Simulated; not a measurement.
# Si: a test of stability by relaxation

Aim: for Si, break the symmetry and see whether a relaxation comes back.

Method: DFT r2SCAN, scalar-relativistic, plane waves, PAW.

## 1. Starting point

It takes space group I4_1/amd (No. 141, tetragonal). Conventional cell: a = 4.802 Å, b = 4.802 Å, c = 2.645 Å, α = 90.00°, β = 90.00°, γ = 90.00°. Si (site symmetry -4m2) is surrounded by 6 Si at 2.49 to 2.64 Å.

Coordinates:

```cif
data_structure
_symmetry_space_group_name_H-M 'I4_1/amd:1'
_symmetry_Int_Tables_number 141
_cell_length_a 4.8024
_cell_length_b 4.8024
_cell_length_c 2.6447
_cell_angle_alpha 90.000
_cell_angle_beta 90.000
_cell_angle_gamma 90.000
_cell_volume 61.00
loop_
_atom_site_label
_atom_site_type_symbol
_atom_site_symmetry_multiplicity
_atom_site_Wyckoff_symbol
_atom_site_fract_x
_atom_site_fract_y
_atom_site_fract_z
_atom_site_occupancy
Si1 Si 4 b 0.00000 0.50000 0.75000 1
```

It goes back to an entry of the Materials Project, which need not be the stable form.

This cell was relaxed beforehand with the same method: volume 15.25 Å³/atom, gap on the mesh none (metal).

## 2. The reference cell

Reference values: F = -1277.2831 eV; pressure -0.11 GPa; largest force 0.000 eV/Å; gap on the mesh none (metal). It was computed beforehand with the settings of the runs below.

## 3. Breaking the symmetry

All atoms moved at random, sigma 0.15 Å a component, cell strained at random, sigma 0.1. Displacements in the unstrained cell, with the mean shift removed:

| atom | ux (Å) | uy (Å) | uz (Å) |
| --- | --- | --- | --- |
| Si1 | 0.031 | 0.113 | -0.049 |
| Si2 | -0.031 | -0.113 | 0.049 |

Strain (xx, yy, zz, yz, xz, xy; engineering shear): (0.0270, 0.0524, -0.0243, 0.1190, -0.1950, -0.0381).

## 4. Single point of the disturbed structure

input.yaml reads:

```yaml
crystal:
  lattice:
    - [-2.6407432639, 2.651454598, 1.667189515]
    - [2.3828352204, -2.4941389516, 0.9132141959]
    - [2.5493614906, 2.4027571784, -1.3815311637]
  atoms:
    - { symbol: Si, position: [0.2551224086, 0.7379618224, 0.5299083115] }
    - { symbol: Si, position: [0.4948775914, 0.5120381776, -0.0299083115] }
basis:
  ecutwfc: 500
kpoints:
  mp_grid: { grid: [14, 14, 14] }
hamiltonian:
  xc: r2scan
scf:
  occupations: { method: gaussian, width: 0.15 }
output:
  forces: true
  stress: true
  eigenvalues: true
```

Run with:

```
dft run input.yaml --threads 1 --pin off --max-ram 2560MiB --backend cpu --events-out ev --progress --plain --runs-dir out
```

The log of the run, cut to the lines that bear on the results:

```text
Warning: RAYON_NUM_THREADS=1 ignored (pool sized by the plan → 1); use --threads N
[...]
Pseudopotentials: kind: paw
Pseudopotential: Si, paw, valence charge 4, recommended cutoff 500 eV (meta_gga), Si.paw
Functional definition: r2SCAN
[...]
Crystal: 2 atoms, lattice volume = 31.743 Å³
Basis set: ecut = 500 eV, 815 PW (Γ), exchange–correlation on 120×108×120 points (64 copies of the dense FFT grid, shifted against one another)
Bands: 8, of which v1, the nominal top of the filled ones, is band 4 counted from 1 (3 counted from 0)
Symmetry: 2 space group operations
Space group: P-1 (ITA 2), of the structure as read, at distance tolerance 3.2e-5 Å
k-points: 1376 of 2744
[...]
SCF iter   1: F=—  HF=-1276.847716 eV  |F-HF|=—  |Δ(HF+E_count)|=         —  Δρ=4.70e-3  dr2=5.91e-3  dr2_τ=9.91e-3  ethr=1.77e-3  ⟨swp⟩=5.1  Hψ=90751  notcnv=0
[...]
SCF iter   6: F=-1276.880667 eV  HF=-1276.880667 eV  |F-HF|=1.82e-10  |Δ(HF+E_count)|=   8.32e-6  Δρ=9.25e-6  dr2=3.76e-8  dr2_τ=3.46e-10  ethr=1.25e-9  ⟨swp⟩=4.4  Hψ=59080  notcnv=0
[...]
SCF converged after 6 iterations
Free energy (F): -1276.880667 eV
[...]
E sigma→0 (E₀):  -1276.875945 eV
Entropy (-TS):   -0.009445 eV (-4.723 meV/atom)
Fermi energy:    9.146817 eV
[...]
--- Forces (eV/Å), atoms counted from 1 ---
  atom   1  Si    -0.52364984    -1.03934604    -0.05002937
  atom   2  Si     0.52364984     1.03934604     0.05002937
[...]
--- Stress (GPa, compression-positive) ---
       -2.564107      -1.147198       3.438910
       -1.147202       7.894036      -7.587333
        3.438910      -7.587332      -1.075457
  P = ⅓ Tr σ = 1.4182 GPa (14.182 kbar)
--- Band table (eV; the first three rows and the last of 1376) ---
  k-point 0: bands = ["-5.0765", "5.8961", "6.2887", "6.5390", "10.7268", "17.2006", "17.3515", "17.9083"]
[...]
```

It took 40 s on 1 thread of Oxide Virtual Turin-like (Zen 5), shared host; peak memory 0.87 GiB.

## 5. Relaxation of the disturbed structure

input.yaml: that of step 4 with these lines changed.

```diff
@@ -20 +20,6 @@
   eigenvalues: true
+relax:
+  adjacent_minimum: "off"
+  f_tol: 0.01
+  max_steps: 80
+  cell: { stress_tol: 0.1 }
```

Run with:

```
dft run input.yaml --threads 1 --pin off --max-ram 2560MiB --backend cpu --events-out ev --progress --plain --runs-dir out
```

The log of the run:

```text
Warning: RAYON_NUM_THREADS=1 ignored (pool sized by the plan → 1); use --threads N
Engine: dft, x86_64-unknown-linux-gnu
[... 3 set-up lines as earlier in the session ...]
  parameter k0 = 0.174
  parameter k1 = 0.065
  parameter a1 = 4.9479
  exchange = r2scan_x(k0 = k0, k1 = k1, a1 = a1)
  correlation = r2scan_c
Crystal: 2 atoms, lattice volume = 31.743 Å³
Basis set: ecut = 500 eV, 815 PW (Γ), exchange–correlation on 120×108×120 points (64 copies of the dense FFT grid, shifted against one another)
Bands: 8, of which v1, the nominal top of the filled ones, is band 4 counted from 1 (3 counted from 0)
[... 2 set-up lines as earlier in the session ...]
k-points: 1376 of 2744
Non-local potential: Si, projectors of the file, l = 0: 2, l = 1: 2, l = 2: 2
PAW form: soft (Blöchl's): semilocal exchange-correlation on the pseudo side does not see the compensation charge
PAW frozen core: Si, regenerated for the run's functional (the file was generated under x = pbe(κ = 0.804, μ = 0.2195149727645171), c = pbe(β = 0.06672455060314922))
PAW one-centre angular grid: Si, 302 points (default); XC on 160 Gauss nodes
Initial density: superposition of atomic densities (neutral atoms: chi_scale 0, normalization atom), corrected by the library's trained network
Initial wavefunctions: pseudopotential atomic-orbital guess
Functional: x = r2scan, c = r2scan; τ floored in thin density (d = 2e-4 eV/Å³)
SCF iter   1: F=—  HF=-1276.847716 eV  |F-HF|=—  |Δ(HF+E_count)|=         —  Δρ=4.70e-3  dr2=5.91e-3  dr2_τ=9.91e-3  ethr=1.77e-3  ⟨swp⟩=5.1  Hψ=90751  notcnv=0
preconditioner: auto → none  [metal: Δε(μ)=0.001 eV  Ē_g=10.517 eV  σ=0.150 eV  W_gap=0.00  n_scr=4 (ndim 8)  ℏωp=18.6 eV  f_vac=0.000  D(μ)=0.84/eV (n_scr^D=4)  sad-step TF]
SCF iter   2: F=—  HF=-1276.880514 eV  |F-HF|=—  |Δ(HF+E_count)|=   3.28e-2  Δρ=3.45e-3  dr2=2.98e-3  dr2_τ=9.20e-6  ethr=7.39e-5  ⟨swp⟩=2.0  Hψ=32804  notcnv=0  defer=121
SCF iter   3: F=—  HF=-1276.880630 eV  |F-HF|=—  |Δ(HF+E_count)|=   1.16e-4  Δρ=8.26e-4  dr2=3.36e-4  dr2_τ=4.81e-6  ethr=3.72e-5  ⟨swp⟩=2.5  Hψ=16174  notcnv=0  defer=121
SCF iter   4: F=—  HF=-1276.880632 eV  |F-HF|=—  |Δ(HF+E_count)|=   1.82e-6  Δρ=3.35e-4  dr2=3.32e-5  dr2_τ=4.09e-7  ethr=4.20e-6  ⟨swp⟩=2.1  Hψ=15269  notcnv=0  defer=121
SCF iter   5: F=—  HF=-1276.880659 eV  |F-HF|=—  |Δ(HF+E_count)|=   2.68e-5  Δρ=1.69e-4  dr2=8.37e-6  dr2_τ=8.27e-8  ethr=4.15e-7  ⟨swp⟩=2.0  Hψ=16429  notcnv=0  defer=121
SCF iter   6: F=-1276.880667 eV  HF=-1276.880667 eV  |F-HF|=1.82e-10  |Δ(HF+E_count)|=   8.32e-6  Δρ=9.25e-6  dr2=3.76e-8  dr2_τ=3.46e-10  ethr=1.25e-9  ⟨swp⟩=4.4  Hψ=59096  notcnv=0
SCF 1 converged in 6 iterations: F = -1276.880667 eV  dr2 = 3.76e-8
relax step   1: F+E_penalty+E_count = -1276.88066743 eV  Δ(F+E_penalty+E_count) = +0.000e0 eV  max|allowed force component| = 1.039e0 eV/Å  Δτ_max = 0.0000 Å  P = +1.418 GPa  Ω = 31.743 Å³  (6 SCF iters, dr2 threshold 1.00e-7 eV, accepted)
Crystal: 2 atoms, lattice volume = 30.800 Å³
Basis set: ecut = 500 eV, 783 PW (Γ), exchange–correlation on 120×108×120 points (64 copies of the dense FFT grid, shifted against one another)
Initial density: handed on by an earlier stage of this run
Initial wavefunctions: those handed on with the density
iter 1 solved again at ethr=1.97e-4 eV; its pass at ethr=3.10e-3 eV (dr2=1.57e-2 eV) is discarded
SCF iter   1: F=—  HF=-1277.080652 eV  |F-HF|=—  |Δ(HF+E_count)|=         —  Δρ=6.60e-3  dr2=1.60e-2  dr2_τ=1.30e-3  ethr=1.97e-4  ⟨swp⟩=1.0  Hψ=104538  notcnv=0
preconditioner: auto → none  [metal: Δε(μ)=0.001 eV  Ē_g=10.674 eV  σ=0.150 eV  W_gap=0.00  n_scr=4 (ndim 8)  ℏωp=18.9 eV  f_vac=0.000  D(μ)=0.72/eV (n_scr^D=4)]
SCF iter   2: F=—  HF=-1277.081803 eV  |F-HF|=—  |Δ(HF+E_count)|=   1.15e-3  Δρ=2.77e-3  dr2=1.42e-3  dr2_τ=9.56e-6  ethr=1.97e-4  ⟨swp⟩=2.2  Hψ=16312  notcnv=0
SCF iter   3: F=—  HF=-1277.082478 eV  |F-HF|=—  |Δ(HF+E_count)|=   6.75e-4  Δρ=1.06e-3  dr2=1.97e-4  dr2_τ=7.63e-7  ethr=1.77e-5  ⟨swp⟩=1.7  Hψ=13711  notcnv=0
SCF iter   4: F=—  HF=-1277.082651 eV  |F-HF|=—  |Δ(HF+E_count)|=   1.74e-4  Δρ=6.70e-5  dr2=9.27e-7  dr2_τ=4.71e-9  ethr=2.46e-6  ⟨swp⟩=2.4  Hψ=16553  notcnv=0
SCF iter   5: F=-1277.082653 eV  HF=-1277.082653 eV  |F-HF|=4.75e-9  |Δ(HF+E_count)|=   1.45e-6  Δρ=9.68e-6  dr2=4.54e-8  dr2_τ=2.91e-10  ethr=2.50e-9  ⟨swp⟩=7.0  Hψ=68773  notcnv=0
SCF 2 converged in 5 iterations: F = -1277.082653 eV  dr2 = 4.54e-8
relax step   2: F+E_penalty+E_count = -1277.08265262 eV  Δ(F+E_penalty+E_count) = -2.020e-1 eV  max|allowed force component| = 6.411e-1 eV/Å  Δτ_max = 0.0524 Å  P = +1.030 GPa  Ω = 30.800 Å³  energy of the carried Pulay correction = +4.848e-5 eV  (5 SCF iters, dr2 threshold 2.00e-7 eV, accepted)
Crystal: 2 atoms, lattice volume = 29.939 Å³
Basis set: ecut = 500 eV, 763 PW (Γ), exchange–correlation on 120×108×120 points (64 copies of the dense FFT grid, shifted against one another)
iter 1 solved again at ethr=3.90e-4 eV; its pass at ethr=3.10e-3 eV (dr2=3.12e-2 eV) is discarded
SCF iter   1: F=—  HF=-1277.212859 eV  |F-HF|=—  |Δ(HF+E_count)|=         —  Δρ=8.71e-3  dr2=3.18e-2  dr2_τ=1.96e-3  ethr=3.90e-4  ⟨swp⟩=1.0  Hψ=104638  notcnv=0
preconditioner: auto → none  [metal: Δε(μ)=0.002 eV  Ē_g=10.863 eV  σ=0.150 eV  W_gap=0.01  n_scr=4 (ndim 8)  ℏωp=19.2 eV  f_vac=0.000  D(μ)=0.64/eV (n_scr^D=4)]
SCF iter   2: F=—  HF=-1277.210698 eV  |F-HF|=—  |Δ(HF+E_count)|=   2.16e-3  Δρ=3.18e-3  dr2=1.92e-3  dr2_τ=1.79e-5  ethr=3.90e-4  ⟨swp⟩=2.2  Hψ=15768  notcnv=0
SCF iter   3: F=—  HF=-1277.211121 eV  |F-HF|=—  |Δ(HF+E_count)|=   4.23e-4  Δρ=1.23e-3  dr2=2.59e-4  dr2_τ=1.03e-6  ethr=2.41e-5  ⟨swp⟩=1.0  Hψ=11074  notcnv=0
SCF iter   4: F=—  HF=-1277.211292 eV  |F-HF|=—  |Δ(HF+E_count)|=   1.71e-4  Δρ=1.18e-4  dr2=2.37e-6  dr2_τ=1.13e-8  ethr=3.24e-6  ⟨swp⟩=2.1  Hψ=16624  notcnv=0
SCF iter   5: F=—  HF=-1277.211297 eV  |F-HF|=—  |Δ(HF+E_count)|=   4.48e-6  Δρ=1.49e-5  dr2=1.19e-7  dr2_τ=8.80e-10  ethr=2.50e-9  ⟨swp⟩=7.0  Hψ=70253  notcnv=0
SCF iter   6: F=-1277.211297 eV  HF=-1277.211297 eV  |F-HF|=4.28e-9  |Δ(HF+E_count)|=   2.50e-8  Δρ=5.09e-6  dr2=5.55e-9  dr2_τ=5.25e-11  ethr=1.49e-9  ⟨swp⟩=2.3  Hψ=38196  notcnv=0
SCF 3 converged in 6 iterations: F = -1277.211297 eV  dr2 = 5.55e-9
relax step   3: F+E_penalty+E_count = -1277.21129695 eV  Δ(F+E_penalty+E_count) = -1.286e-1 eV  max|allowed force component| = 3.812e-1 eV/Å  Δτ_max = 0.0668 Å  P = +1.657 GPa  Ω = 29.939 Å³  energy of the carried Pulay correction = +9.404e-5 eV  (6 SCF iters, dr2 threshold 2.00e-7 eV, accepted)
[... from here on, the SCF cycles and remarks between the steps are left out ...]
relax step   4: F+E_penalty+E_count = -1277.26977701 eV  Δ(F+E_penalty+E_count) = -5.848e-2 eV  max|allowed force component| = 9.231e-2 eV/Å  Δτ_max = 0.0710 Å  P = +0.339 GPa  Ω = 30.064 Å³  energy of the carried Pulay correction = +8.734e-5 eV  (5 SCF iters, dr2 threshold 2.00e-7 eV, accepted)
relax step   5: F+E_penalty+E_count = -1277.28269952 eV  Δ(F+E_penalty+E_count) = -1.292e-2 eV  max|allowed force component| = 6.448e-3 eV/Å  Δτ_max = 0.1143 Å  P = +0.532 GPa  Ω = 30.275 Å³  energy of the carried Pulay correction = +7.611e-5 eV  (6 SCF iters, dr2 threshold 2.00e-7 eV, accepted)
relax step   6: F+E_penalty+E_count = -1277.28325852 eV  Δ(F+E_penalty+E_count) = -5.590e-4 eV  max|allowed force component| = 1.205e-2 eV/Å  Δτ_max = 0.0022 Å  P = -0.130 GPa  Ω = 30.493 Å³  energy of the carried Pulay correction = +6.460e-5 eV  (4 SCF iters, dr2 threshold 2.00e-7 eV, accepted)
relax step   7: F+E_penalty+E_count = -1277.28417594 eV  Δ(F+E_penalty+E_count) = -9.174e-4 eV  max|allowed force component| = 1.775e-3 eV/Å  Δτ_max = 0.0112 Å  P = -0.016 GPa  Ω = 30.477 Å³  energy of the carried Pulay correction = +6.541e-5 eV  (4 SCF iters, dr2 threshold 2.00e-7 eV, accepted)
relax step   8: F+E_penalty+E_count = -1277.28438289 eV  Δ(F+E_penalty+E_count) = -2.069e-4 eV  max|allowed force component| = 3.718e-3 eV/Å  Δτ_max = 0.0224 Å  P = +0.009 GPa  Ω = 30.494 Å³  energy of the carried Pulay correction = +6.451e-5 eV  (4 SCF iters, dr2 threshold 1.27e-7 eV, accepted)
relax step   9: F+E_penalty+E_count = -1277.28440402 eV  Δ(F+E_penalty+E_count) = -2.113e-5 eV  max|allowed force component| = 7.094e-3 eV/Å  Δτ_max = 0.0192 Å  P = -0.012 GPa  Ω = 30.526 Å³  energy of the carried Pulay correction = +6.285e-5 eV  (4 SCF iters, dr2 threshold 6.10e-8 eV, accepted)
relax step  10: F+E_penalty+E_count = -1277.28444329 eV  Δ(F+E_penalty+E_count) = -3.927e-5 eV  max|allowed force component| = 3.054e-3 eV/Å  Δτ_max = 0.0073 Å  P = +0.001 GPa  Ω = 30.514 Å³  energy of the carried Pulay correction = +6.345e-5 eV  (4 SCF iters, dr2 threshold 1.36e-7 eV, accepted)
Basis set: ecut = 500 eV, 773 PW (Γ), exchange–correlation on 108×108×108 points (64 copies of the dense FFT grid, shifted against one another)
Initial wavefunctions: pseudopotential atomic-orbital guess (no wavefunctions were taken with the density)
iter 1 solved again at ethr=9.46e-9 eV; its pass at ethr=3.10e-3 eV (dr2=7.57e-7 eV) is discarded
SCF iter   1: F=—  HF=-1277.284327 eV  |F-HF|=—  |Δ(HF+E_count)|=         —  Δρ=7.81e-5  dr2=1.48e-7  dr2_τ=3.48e-7  ethr=9.46e-9  ⟨swp⟩=3.2  Hψ=125999  notcnv=0
SCF iter   2: F=—  HF=-1277.284330 eV  |F-HF|=—  |Δ(HF+E_count)|=   3.68e-6  Δρ=4.01e-5  dr2=3.92e-8  dr2_τ=9.05e-9  ethr=1.85e-9  ⟨swp⟩=2.0  Hψ=16572  notcnv=0
SCF iter   3: F=—  HF=-1277.284331 eV  |F-HF|=—  |Δ(HF+E_count)|=   1.20e-6  Δρ=1.80e-6  dr2=5.01e-10  dr2_τ=3.40e-11  ethr=4.90e-10  ⟨swp⟩=2.0  Hψ=16726  notcnv=0
SCF iter   4: F=-1277.284332 eV  HF=-1277.284332 eV  |F-HF|=1.95e-10  |Δ(HF+E_count)|=   2.63e-9  Δρ=6.27e-7  dr2=5.50e-11  dr2_τ=1.54e-12  ethr=1.00e-12  ⟨swp⟩=5.1  Hψ=40575  notcnv=0
SCF 11 converged in 4 iterations: F = -1277.284332 eV  dr2 = 5.50e-11
relax step  11: F+E_penalty+E_count = -1277.28433150 eV  Δ(F+E_penalty+E_count) = +1.118e-4 eV  max|allowed force component| = 3.259e-3 eV/Å  Δτ_max = 0.0000 Å  P = +0.012 GPa  Ω = 30.514 Å³  stress off target by 8.25e-2 GPa  SCF on the basis re-selected at this cell (its energy is not comparable with the rows above)  (4 SCF iters)
basis re-selected at this cell: Δ(F+E_penalty+E_count) = +1.118e-4 eV, ΔP = +0.011 GPa vs the last step (what re-selecting the basis moved, of the pressure what is left beyond the Pulay correction that the steps carried, after the strain that the cell walked since its last selection, with what the two solves' SCF thresholds leave and, on support functions, any second-order correction that the steps lacked; it is no measure of the basis error at this ecutwfc). The dense FFT grid was sized anew with the basis: this SCF ran on 27×27×27 points, the steps before it on 30×27×30, so part of this shift can come from that change (see relax.cell in the input reference). This SCF's stress stands 8.25e-2 GPa from its target on what of the cell is left free (relax.cell.stress_tol is 1.00e-1 GPa) and its largest allowed force component is 3.26e-3 eV/Å (relax.f_tol is 1.00e-2 eV/Å): within both
SCF converged after 4 iterations
Free energy (F): -1277.284332 eV
Harris-Foulkes:  -1277.284332 eV  (|F-HF|=1.95e-10)
Internal energy: -1277.276323 eV  (E = F + TS)
E sigma→0 (E₀):  -1277.280327 eV
Entropy (-TS):   -0.008009 eV (-4.004 meV/atom)
Fermi energy:    9.708541 eV
--- Per-component energies (eV) ---
  E_band       = 31.630704
  E_kinetic    = 82.215906
  E_local      = -3.095266  (includes V_loc(G=0)·N_el)
  E_nonlocal   = 49.068274
  E_hartree    = 2.461287
  E_xc         = -103.944796
  E_vxc        = -101.317524  (∫ρ·V_xc dr)
  E_paw        = -1038.349986  (= ΣΔE_a)
  E_vpaw       = -4.360697  (= ΣTr[D̂ρ^β])
  E_aug_tail   = 0.000010  (compensation charges beyond the density's cutoff)
  E_vtau       = 4.197418  (kinetic-family band-sum trace: ∫τ·v_τ [+ j·A + Jᵃ·Aᵃ] dr)
  E_ewald      = -265.478887
  E_core_change = -0.152866  (= ΣΔE_core)
  E_smearing   = -0.008009  (= −TS)
  E_closure    = 0.000000  (closes the sum)
  Σ components = -1277.284332   (vs F -1277.284332, Δ=0.00e0)
--- Forces (eV/Å), atoms counted from 1 ---
  atom   1  Si     0.00325920    -0.00275934     0.00167080
  atom   2  Si    -0.00325920     0.00275934    -0.00167080
  max |Σ_I F_I| component: 0.00e0 eV/Å
--- Stress (GPa, compression-positive) ---
        0.015921      -0.030280       0.060170
       -0.030280       0.041911       0.033814
        0.060169       0.033814      -0.021860
  P = ⅓ Tr σ = 0.0120 GPa (0.120 kbar)
--- Band table (eV; the first three rows and the last of 1376) ---
  k-point 0: bands = ["-4.7977", "7.0101", "7.0587", "7.8612", "11.6122", "17.5481", "19.1097", "19.2384"]
  k-point 1: bands = ["-4.7299", "5.9799", "7.0993", "8.6538", "12.0404", "16.7771", "18.7486", "19.2638"]
  k-point 2: bands = ["-4.5268", "4.5512", "7.2836", "9.3878", "13.2383", "15.5265", "17.8278", "19.0670"]
  k-point 1375: bands = ["0.9784", "1.0693", "2.5772", "2.5948", "15.5591", "15.6344", "23.5850", "23.6444"]
--- Relaxed structure (10 steps of the walk, 10 accepted, 1 SCFs on fresh bases) ---
  F+E_penalty+E_count = -1277.28433150 eV   max|allowed force component| = 3.259e-3 eV/Å   (the final SCF, on the basis selected at the relaxed cell)
  cell:  # Å, volume = 30.5144 Å³
    - [-2.3848537634616256, 2.3949916747105844, 1.337673210023385]
    - [2.385697558005351, -2.3965713257202714, 1.3314871489918878]
    - [2.3855248162143585, 2.3971569823490575, -1.3374019130927897]
  atoms:
    - { symbol: Si, position: [0.24627144766142933, 0.7461132811194728, 0.4999777349107439] }
    - { symbol: Si, position: [0.5037285523385707, 0.5038867188805269, 2.2265089255944627e-5] }
```

Wall time 8.6 min (1 thread of Oxide Virtual Turin-like (Zen 5), shared host); peak memory 0.98 GiB.

The steps of the relaxation:

| step | energy from step 1 (eV/cell) | largest force component (eV/Å) | pressure (GPa) | volume (Å³) |
| --- | --- | --- | --- | --- |
| 1 | 0.0000 | 1.0393 | 1.42 | 31.74 |
| 2 | -0.2020 | 0.6411 | 1.03 | 30.80 |
| 3 | -0.3306 | 0.3812 | 1.66 | 29.94 |
| 4 | -0.3891 | 0.0923 | 0.34 | 30.06 |
| 5 | -0.4020 | 0.0064 | 0.53 | 30.28 |
| 6 | -0.4026 | 0.0120 | -0.13 | 30.49 |
| 7 | -0.4035 | 0.0018 | -0.02 | 30.48 |
| 8 | -0.4037 | 0.0037 | 0.01 | 30.49 |
| 9 | -0.4037 | 0.0071 | -0.01 | 30.53 |
| 10 | -0.4038 | 0.0031 | 0.00 | 30.51 |
| 11 | -0.4037 | 0.0033 | 0.01 | 30.51 |

Step 1 is the start. Step 11 repeats the geometry before it on a plane-wave basis chosen anew for that cell, so its energy need not be comparable with the rows above.

|  | before | after | change |
| --- | --- | --- | --- |
| a (Å) | 4.097 | 3.635 | -11.3 % |
| b (Å) | 3.568 | 3.634 | +1.8 % |
| c (Å) | 3.766 | 3.637 | -3.4 % |
| α (°) | 95.04 | 97.98 | +3.1 % |
| β (°) | 99.95 | 97.55 | -2.4 % |
| γ (°) | 141.14 | 136.92 | -3.0 % |
| volume (Å³/atom) | 15.87 | 15.26 | -3.9 % |
| shortest distance (Å) | 2.295 | 2.482 | +8.1 % |
| space group (0.01 Å) | P-1 | Imma | changed |

Forces and stress were held to the start's 2 operations: a distortion of lower symmetry was not tested.

## 6. Breaking the symmetry

All atoms moved at random, sigma 0.1 Å a component, cell strained at random, sigma 0.06. Displacements in the unstrained cell, with the mean shift removed:

| atom | ux (Å) | uy (Å) | uz (Å) |
| --- | --- | --- | --- |
| Si1 | -0.059 | 0.036 | 0.094 |
| Si2 | 0.059 | -0.036 | -0.094 |

Strain (xx, yy, zz, yz, xz, xy; engineering shear): (0.0366, 0.0181, 0.0765, 0.1079, -0.0119, 0.0773).

## 7. The disturbed cell, one point

input.yaml reads:

```yaml
crystal:
  lattice:
    - [-2.4041428271, 2.4230915221, 1.5673992652]
    - [2.3883758888, -2.2803648222, 1.2796018819]
    - [2.5898696957, 2.4660916908, -1.3082319494]
  atoms:
    - { symbol: Si, position: [0.2929825332, 0.7730794801, 0.495236787] }
    - { symbol: Si, position: [0.4570174668, 0.4769205199, 0.004763213] }
basis:
  ecutwfc: 500
kpoints:
  mp_grid: { grid: [14, 14, 14] }
hamiltonian:
  xc: r2scan
scf:
  occupations: { method: gaussian, width: 0.15 }
output:
  forces: true
  stress: true
  eigenvalues: true
```

Run with:

```
dft run input.yaml --threads 1 --pin off --max-ram 2560MiB --backend cpu --events-out ev --progress --plain --runs-dir out
```

The log of the run, cut to the lines that bear on the results:

```text
Warning: RAYON_NUM_THREADS=1 ignored (pool sized by the plan → 1); use --threads N
[...]
[... 3 set-up lines as earlier in the session ...]
[...]
Crystal: 2 atoms, lattice volume = 34.504 Å³
Basis set: ecut = 500 eV, 875 PW (Γ), exchange–correlation on 120×108×120 points (64 copies of the dense FFT grid, shifted against one another)
Bands: 8, of which v1, the nominal top of the filled ones, is band 4 counted from 1 (3 counted from 0)
[... 1 set-up line as earlier in the session ...]
Space group: P-1 (ITA 2), of the structure as read, at distance tolerance 3.3e-5 Å
k-points: 1376 of 2744
[...]
SCF iter   1: F=—  HF=-1276.953256 eV  |F-HF|=—  |Δ(HF+E_count)|=         —  Δρ=4.31e-3  dr2=5.25e-3  dr2_τ=5.62e-3  ethr=1.77e-3  ⟨swp⟩=5.1  Hψ=91108  notcnv=0
[...]
SCF iter   6: F=-1276.983161 eV  HF=-1276.983161 eV  |F-HF|=3.79e-8  |Δ(HF+E_count)|=   4.23e-6  Δρ=9.79e-6  dr2=3.18e-8  dr2_τ=2.75e-10  ethr=1.25e-9  ⟨swp⟩=3.7  Hψ=47627  notcnv=0
[...]
SCF converged after 6 iterations
Free energy (F): -1276.983161 eV
[...]
E sigma→0 (E₀):  -1276.978844 eV
Entropy (-TS):   -0.008633 eV (-4.317 meV/atom)
Fermi energy:    8.194791 eV
[...]
--- Forces (eV/Å), atoms counted from 1 ---
  atom   1  Si     0.49032311    -0.32373636    -0.04449516
  atom   2  Si    -0.49032311     0.32373636     0.04449516
[...]
--- Stress (GPa, compression-positive) ---
       -6.646265      -6.647123       1.387550
       -6.647124      -8.122498      -3.626455
        1.387551      -3.626455     -10.733425
  P = ⅓ Tr σ = -8.5007 GPa (-85.007 kbar)
--- Band table (eV; the first three rows and the last of 1376) ---
  k-point 0: bands = ["-5.3053", "5.1287", "6.1622", "6.8111", "10.7610", "15.1974", "15.2768", "16.8463"]
[...]
```

Wall time 53 s (1 thread of Oxide Virtual Turin-like (Zen 5), shared host); peak memory 0.91 GiB.

(Part 1 of 2 ends here.)
